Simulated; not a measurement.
# SiH4 on C (001), part 2 of 4

This session takes C and sets out to compare the adsorption sites of SiH4.

DFT PBE+D3(BJ), scalar-relativistic, plane waves, PAW. Earlier steps stand in the parts before.

## Step 3: A run with other settings

File input.yaml:

```yaml
crystal:
  lattice:
    - [2.60889501, 0.0, 0.0]
    - [-1.3044475, 2.25936935, 0.0]
    - [0.0, 0.0, 14.65021347]
  atoms:
    - { symbol: C, position: [0.8333333333, 0.6666666667, 0.3070265502] }
    - { symbol: C, position: [0.8333333333, 0.1666666667, 0.3070265502] }
    - { symbol: C, position: [0.3333333333, 0.6666666667, 0.3070265502] }
    - { symbol: C, position: [0.3333333333, 0.1666666667, 0.3070265502] }
    - { symbol: C, position: [0.6666666667, 0.3333333333, 0.3070847049] }
    - { symbol: C, position: [0.6666666667, 0.8333333333, 0.3070847049] }
    - { symbol: C, position: [0.1666666667, 0.3333333333, 0.3070847049] }
    - { symbol: C, position: [0.1666666667, 0.8333333333, 0.3070847049] }
    - { symbol: C, position: [0.1666666667, 0.8333333333, 0.4289434901] }
    - { symbol: C, position: [0.1666655741, 0.3333327836, 0.4289438831] }
    - { symbol: C, position: [0.6666672094, 0.8333344259, 0.4289438831] }
    - { symbol: C, position: [0.6666672164, 0.3333327906, 0.4289438831] }
    - { symbol: C, position: [-3.128e-07, 0.499999366, 0.428998552] }
    - { symbol: C, position: [-3.212e-07, 3.128e-07, 0.428998552] }
    - { symbol: C, position: [0.5, 0.5, 0.4290011472] }
    - { symbol: C, position: [0.500000634, 3.212e-07, 0.428998552] }
    - { symbol: C, position: [0.500011315, 5.104e-06, 0.5507757213] }
    - { symbol: C, position: [0.5, 0.5, 0.5509339285] }
    - { symbol: C, position: [-5.104e-06, 6.211e-06, 0.5507757213] }
    - { symbol: C, position: [-6.211e-06, 0.499988685, 0.5507757213] }
    - { symbol: C, position: [0.3333219085, 0.666678713, 0.5509030119] }
    - { symbol: C, position: [0.333321287, 0.1666431955, 0.5509030119] }
    - { symbol: C, position: [0.8333568045, 0.6666780915, 0.5509030119] }
    - { symbol: C, position: [0.8333333333, 0.1666666667, 0.5506698278] }
    - { symbol: H, position: [0.8333333333, 0.1666666667, 0.6488374815] }
    - { symbol: Si, position: [0.8333333333, 0.1666666667, 0.7026138828] }
    - { symbol: H, position: [1.1159336276, 0.4551119022, 0.7204600414] }
    - { symbol: H, position: [0.5448880978, 0.1608217254, 0.7204600414] }
    - { symbol: H, position: [0.8391782746, -0.1159336276, 0.7204600414] }
basis:
  ecutwfc: 420
kpoints:
  mp_grid: { grid: [6, 6, 1] }
hamiltonian:
  xc: pbe
  dispersion: d3bj
scf:
  occupations: { method: gaussian, width: 0.05 }
  max_iter: 80
output:
  forces: true
  eigenvalues: true
efield:
  axis: 3
  dipole_correction: true
  ramp_width: 0.04
```

The run is started by

```bash
$ dft run input.yaml --threads 4 --pin off --max-ram 10240MiB --backend cpu --events-out ev --progress --plain --runs-dir out
```

Log, shortened:

```text
Warning: RAYON_NUM_THREADS=4 ignored (pool sized by the plan → 4); use --threads N
[...]
Pseudopotentials: kind: paw
Pseudopotential: C, paw, valence charge 4, recommended cutoff 420 eV (normal), C.paw
Pseudopotential: H, paw, valence charge 1, recommended cutoff 420 eV (normal), H.paw
Pseudopotential: Si, paw, valence charge 4, recommended cutoff 420 eV (normal), Si.paw
Functional definition: PBE
[...]
Crystal: 29 atoms, lattice volume = 86.355 Å³
Basis set: ecut = 420 eV, 1723 PW (Γ), exchange–correlation on 36×36×200 points (8 copies of the dense FFT grid, shifted against one another)
[...]
WARN: efield: at this solve's end the planar-averaged density reaches 5.01e-3 e/Å³ inside the ramp window [0.9255, 0.1020] (bound 1e-5 e/Å³); the window's nearer edge stands 3.00 Å from this solve's nearest atom along the axis. Its work functions, free energy, forces, stress, dipole, [...]
Vacuum region:   at the solve's end the planar-averaged density reaches 5.01e-3 e/Å³ inside the ramp window [0.9255, 0.1020] (bound 1e-5 e/Å³)
[...]
--- Forces (eV/Å), atoms counted from 1 ---
  atom   1  C     -0.23708858    -0.05448451    -5.17793262
  atom   2  C      0.00000000    -0.00000000    -5.25109697
  atom   3  C      0.16572926    -0.17808248    -5.17793262
  atom   4  C      0.07135932     0.23256699    -5.17793262
  atom   5  C     -0.24596920     0.05643966    -6.57997901
  atom   6  C      0.07410643    -0.24123541    -6.57997901
  atom   7  C      0.17186278     0.18479575    -6.57997901
  atom   8  C     -0.00000000    -0.00000000    -6.54532522
[...]
--- Band table (eV; the first three rows and the last of 8) ---
[...]
```

Run time: 46 s. Hardware: 4 threads of Arm Neoverse V1, shared host; peak memory 0.44 GiB.

## Step 4: Can this result be trusted?

The run converged and reported no error, with warnings (vacuum below fermi, vacuum density over bound). It gives a largest force of 69.0 eV/Å, far from the sound run.

The structure is shrunk by the factor 0.529 between bohr and ångström. The shortest distance in the input is 0.75 Å, between atoms 20 (C) and 24 (C).

The cure: remove the wrong conversion.

| run | ending | energy change | gap (eV) | force (eV/Å) | cycles | time |
| --- | --- | --- | --- | --- | --- | --- |
| step 2 | converged | 0 | 0.02 | 0.02 | - | 2.6 min |
| altered | converged | +55.63 eV/atom | 0.00 | 69.01 | 46 | 46 s |

Changing the structure moves the energy by +55.63 eV/atom, and the largest force goes from 0.02 to 69.01 eV/Å.

(Continued in part 3 of 4.)
